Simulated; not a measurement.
# Mg: response to strain

Mg is deformed so: zz strain of +1 %. What stress and forces result, by LAPW, PAW and all-electron datasets made for the crystal?

Program: an electronic-structure code. Level of theory: DFT PBE, scalar-relativistic. These are calculated values, not measurements.

## (1) The system as given

It takes space group P6_3/mmc (No. 194, hexagonal). Conventional cell: a = 3.209 Å, b = 3.209 Å, c = 5.210 Å, α = 90.00°, β = 90.00°, γ = 120.00°. Mg (site symmetry -6m2) is surrounded by 12 Mg at 3.20 to 3.21 Å.

Structure file:

```cif
data_structure
_symmetry_space_group_name_H-M 'P 1'
_symmetry_Int_Tables_number 1
_cell_length_a 3.2093
_cell_length_b 3.2093
_cell_length_c 5.2103
_cell_angle_alpha 90.000
_cell_angle_beta 90.000
_cell_angle_gamma 120.000
_cell_volume 46.47
loop_
_atom_site_label
_atom_site_type_symbol
_atom_site_fract_x
_atom_site_fract_y
_atom_site_fract_z
_atom_site_occupancy
Mg1 Mg 0.33333 0.66667 0.25000 1
Mg2 Mg 0.66667 0.33333 0.75000 1
```

Atoms are numbered in the order of the input: Mg1, Mg2.

## (2) After the deformation

Space group P6_3/mmc before, P6_3/mmc after.

## (3) Full-potential LAPW

Contents of input.yaml:

```yaml
crystal:
  lattice:
    - [3.2092715325, 0.0, 0.0]
    - [-1.6046357662, 2.7793106748, 0.0]
    - [0.0, 0.0, 5.2624333]
  atoms:
    - { symbol: Mg, position: [0.3333333333, 0.6666666667, 0.25] }
    - { symbol: Mg, position: [0.6666666667, 0.3333333333, 0.75] }
kpoints:
  mp_grid: { grid: [12, 12, 7] }
  band_path:
    path:
      - [0.0, 0.0, 0.0]
      - [0.5, 0.0, 0.0]
      - [0.3333333333, 0.3333333333, 0.0]
      - [0.0, 0.0, 0.0]
      - [0.0, 0.0, 0.5]
      - [0.5, 0.0, 0.5]
      - [0.3333333333, 0.3333333333, 0.5]
      - [0.0, 0.0, 0.5]
      - [0.5, 0.0, 0.5]
    npoints: 5
scf:
  occupations: { method: fermi_dirac, width: 0.08 }
hamiltonian:
  xc: pbe
  pseudopotentials: { kind: all_electron, lapw: { basis_error: 0.0005 } }
output:
  forces: true
  stress: true
  eigenvalues: true
```

Run with:

```sh
$ dft run input.yaml --threads 1 --pin off --max-ram 3072MiB --backend cpu --events-out ev --progress --plain --runs-dir out
```

What it wrote (excerpt; [...] marks lines left out):

```text
LAPW: plane waves up to 5.490 Å⁻¹, error target 5.0e-4 eV per atom; small_component_spin mean_spin; Mg in spheres of 1.605 Å, 10 of its electrons in bands, Dirac shells []
[...]
Pseudopotentials: kind: all_electron
Pseudopotential: Mg, LAPW, valence charge 10, Koelling and Harmon's equation, gaussian nucleus
Functional definition: PBE
[...]
Crystal: 2 atoms, lattice volume = 46.939 Å³
Basis set: ecut = 114.83160900329977 eV, 135 PW (Γ), exchange–correlation at level 2
Bands: 14, of which v1, the nominal top of the filled ones, is band 10 counted from 1 (9 counted from 0)
Symmetry: 24 space group operations
Space group: P63/mmc (ITA 194), of the structure as read, at distance tolerance 3.6e-5 Å
k-points: 76 of 1008
[...]
SCF iter   1: F=—  HF=-10902.792266 eV  |F-HF|=—  |Δ(HF+E_count)|=         —  Δρ=7.47e-3  dr2=2.18e-2  ethr=1.08e-4  ⟨swp⟩=3.3  Hψ=8077  notcnv=0
[...]
the basis was enlarged: its passes take 38.8 KiB over the memory plan, 1 of 1 planned eigensolver slots
[...]
SCF iter   6: F=-10902.778855 eV  HF=-10902.778855 eV  |F-HF|=3.33e-10  |Δ(HF+E_count)|=   1.10e-8  Δρ=1.50e-6  dr2=1.07e-9  ethr=1.23e-9  ⟨swp⟩=2.6  Hψ=3116  notcnv=0
[...]
NSCF: frozen V_eff on 41 k-points
SCF converged after 6 iterations
Free energy (F): -10902.778855 eV
[...]
E sigma→0 (E₀):  -10902.769416 eV
Entropy (-TS):   -0.018877 eV (-9.439 meV/atom)
Fermi energy:    5.190853 eV
[...]
--- Forces (eV/Å), atoms counted from 1 ---
  atom   1  Mg     0.00000000     0.00000000     0.00000000
  atom   2  Mg    -0.00000000    -0.00000000     0.00000000
[...]
--- Stress (GPa, compression-positive) ---
       -0.345199      -0.000000      -0.000000
       -0.000000      -0.345199       0.000000
       -0.000000       0.000000      -1.689757
  P = ⅓ Tr σ = -0.7934 GPa (-7.934 kbar)
--- Band table (eV; the first three rows and the last of 76) ---
  k-point 0: bands = ["-70.8166", "-70.8141", "-37.5878", "-37.5606", "-37.5606", "-37.5590", "-37.5564", "-37.5564", "-1.6168", "3.5294", "3.8847", "16.1325", "16.1325", "16.2296"]
[...]
```

It took 5.3 s on 1 thread of Arm Neoverse V1, shared host; peak memory 0.23 GiB.

Result: pressure -0.79 GPa; no gap.

## (4) PAW with frozen cores

Contents of input.yaml:

```yaml
crystal:
  lattice:
    - [3.2092715325, 0.0, 0.0]
    - [-1.6046357662, 2.7793106748, 0.0]
    - [0.0, 0.0, 5.2624333]
  atoms:
    - { symbol: Mg, position: [0.3333333333, 0.6666666667, 0.25] }
    - { symbol: Mg, position: [0.6666666667, 0.3333333333, 0.75] }
kpoints:
  mp_grid: { grid: [12, 12, 7] }
scf:
  occupations: { method: fermi_dirac, width: 0.08 }
hamiltonian:
  xc: pbe
  pseudopotentials: { kind: paw }
output:
  forces: true
  stress: true
  eigenvalues: true
  efg: { contact_densities: true }
```

Run with:

```sh
$ dft run input.yaml --threads 1 --pin off --max-ram 3072MiB --backend cpu --events-out ev --progress --plain --runs-dir out
```

What it wrote (excerpt; [...] marks lines left out):

```text
[...]
Pseudopotentials: kind: paw
Pseudopotential: Mg, paw, valence charge 10, recommended cutoff 420 eV (normal)
[... 1 set-up line as earlier in the session ...]
[...]
Crystal: 2 atoms, lattice volume = 46.939 Å³
Basis set: ecut = 420 eV, 941 PW (Γ), exchange–correlation on 48×48×72 points (8 copies of the dense FFT grid, shifted against one another)
Bands: 14, of which v1, the nominal top of the filled ones, is band 10 counted from 1 (9 counted from 0)
[... 2 set-up lines as earlier in the session ...]
k-points: 76 of 1008
[...]
SCF iter   1: F=—  HF=-3847.609659 eV  |F-HF|=—  |Δ(HF+E_count)|=         —  Δρ=8.47e-4  dr2=3.90e-4  ethr=1.77e-3  ⟨swp⟩=5.0  Hψ=5449  notcnv=0
[...]
--- Forces (eV/Å), atoms counted from 1 ---
  atom   1  Mg     0.00000000     0.00000000     0.00000000
  atom   2  Mg    -0.00000000    -0.00000000     0.00000000
[...]
--- Stress (GPa, compression-positive) ---
       -0.325095      -0.000000      -0.000000
       -0.000000      -0.325095       0.000000
       -0.000000       0.000000      -1.670653
  P = ⅓ Tr σ = -0.7736 GPa (-7.736 kbar)
--- PAW observables at the nuclei: V_zz in 10²¹ V/m², potentials from the cell's mean, atoms counted from 1 ---
  atom   1  Mg V_zz =    +0.153012   η = 0.0000   by run symmetry: allowed
            electrostatic potential = -1098.403708 V   contact ρ = 7800.735826 e/Å³
  atom   2  Mg V_zz =    +0.153012   η = 0.0000   by run symmetry: allowed
            electrostatic potential = -1098.403708 V   contact ρ = 7800.735826 e/Å³
--- Band table (eV; the first three rows and the last of 76) ---
  k-point 0: bands = ["-70.5621", "-70.5596", "-37.3312", "-37.3040", "-37.3040", "-37.3024", "-37.2998", "-37.2998", "-1.3655", "3.7813", "4.1373", "16.3759", "16.3759", "16.4784"]
[...]
```

Run time: 2.6 s. Hardware: 1 thread of Arm Neoverse V1, shared host; peak memory 0.31 GiB.

This run gives: pressure -0.77 GPa; no gap; Vzz Mg1 0.15 (η = 0.00) (10²¹ V/m²).

## (5) All-electron PAW on datasets made for the crystal

input.yaml, as its differences from that of step 4:

```diff
@@ -14,3 +14,3 @@
   xc: pbe
-  pseudopotentials: { kind: paw }
+  pseudopotentials: { kind: all_electron, datasets: crystal }
 output:
```

Run with:

```sh
$ dft run input.yaml --threads 1 --pin off --max-ram 3072MiB --backend cpu --events-out ev --progress --plain --runs-dir out
```

What it wrote (excerpt; [...] marks lines left out):

```text
[...]
band count auto-derived: 7 (N_el = 4.0; filled up to band 2; 6 by the electrons, moments and atoms)
[...]
[... 1 set-up line as earlier in the session ...]
Pseudopotential: Mg, paw, valence charge 2, recommended cutoff 100 eV (normal), Koelling and Harmon's equation, gaussian nucleus
[... 1 set-up line as earlier in the session ...]
[...]
Crystal: 2 atoms, lattice volume = 46.939 Å³
Basis set: ecut = 100 eV, 111 PW (Γ), exchange–correlation on 24×24×36 points (8 copies of the dense FFT grid, shifted against one another)
Bands: 7, of which v1, the nominal top of the filled ones, is band 2 counted from 1 (1 counted from 0)
[... 2 set-up lines as earlier in the session ...]
k-points: 76 of 1008
[...]
SCF iter   1: F=—  HF=-10902.797908 eV  |F-HF|=—  |Δ(HF+E_count)|=         —  Δρ=1.39e-2  dr2=1.12e-1  ethr=2.74e-3  ⟨swp⟩=3.4  Hψ=3544  notcnv=0
[...]
  The terms above E_closure are by the made datasets' own strengths, without shells solved beside the bands.
--- Forces (eV/Å), atoms counted from 1 ---
  atom   1  Mg     0.00000000     0.00000000     0.00000000
  atom   2  Mg     0.00000000    -0.00000000     0.00000000
[...]
--- Stress (GPa, compression-positive) ---
       -0.347199      -0.000000      -0.000000
       -0.000000      -0.347199       0.000000
       -0.000000       0.000000      -1.691391
  P = ⅓ Tr σ = -0.7953 GPa (-7.953 kbar)
--- PAW observables at the nuclei: V_zz in 10²¹ V/m², potentials from the cell's mean, atoms counted from 1 ---
  atom   1  Mg V_zz =    +0.158343   η = 0.0000   by run symmetry: allowed
            electrostatic potential = -1098.377564 V   contact ρ = 7805.114052 e/Å³
  atom   2  Mg V_zz =    +0.158343   η = 0.0000   by run symmetry: allowed
            electrostatic potential = -1098.377564 V   contact ρ = 7805.114052 e/Å³
--- Band table (eV; the first three rows and the last of 76) ---
  k-point 0: bands = ["-1.6168", "3.5295", "3.8847", "16.1326", "16.1326"]
[...]
```

It took 2 s on 1 thread of Arm Neoverse V1, shared host; peak memory 0.25 GiB.

Result: pressure -0.80 GPa; no gap; Vzz Mg1 0.16 (η = 0.00) (10²¹ V/m²).

## (6) Stress and forces compared

Stress (GPa, compression positive):

| method | xx | yy | zz | yz | xz | xy |
| --- | --- | --- | --- | --- | --- | --- |
| LAPW | -0.35 | -0.35 | -1.69 | 0.00 | 0.00 | 0.00 |
| PAW | -0.33 | -0.33 | -1.67 | 0.00 | 0.00 | 0.00 |
| crystal datasets | -0.35 | -0.35 | -1.69 | 0.00 | 0.00 | 0.00 |

| method | pressure (GPa) | Vzz Mg1 (10²¹ V/m²) | SCF cycles, all passes |
| --- | --- | --- | --- |
| LAPW | -0.79 | – | 6 |
| PAW | -0.77 | 0.15 | 6 |
| crystal datasets | -0.80 | 0.16 | 5 |

## (7) What came out

| quantity | value |
| --- | --- |
| pressure | LAPW -0.79, PAW -0.77, crystal datasets -0.80 GPa |
| largest shear or deviatoric stress (LAPW) | 0.90 GPa |

In words: The largest part of the stress beyond the pressure is 0.90 GPa in size, in the zz component; the atoms are carried along and not relaxed. No run of the undeformed cell stands beside it, so the pressure holds what the given cell had before the change. PAW: stress within 0.02 GPa of LAPW. Crystal datasets: stress within 0.01 GPa of LAPW.
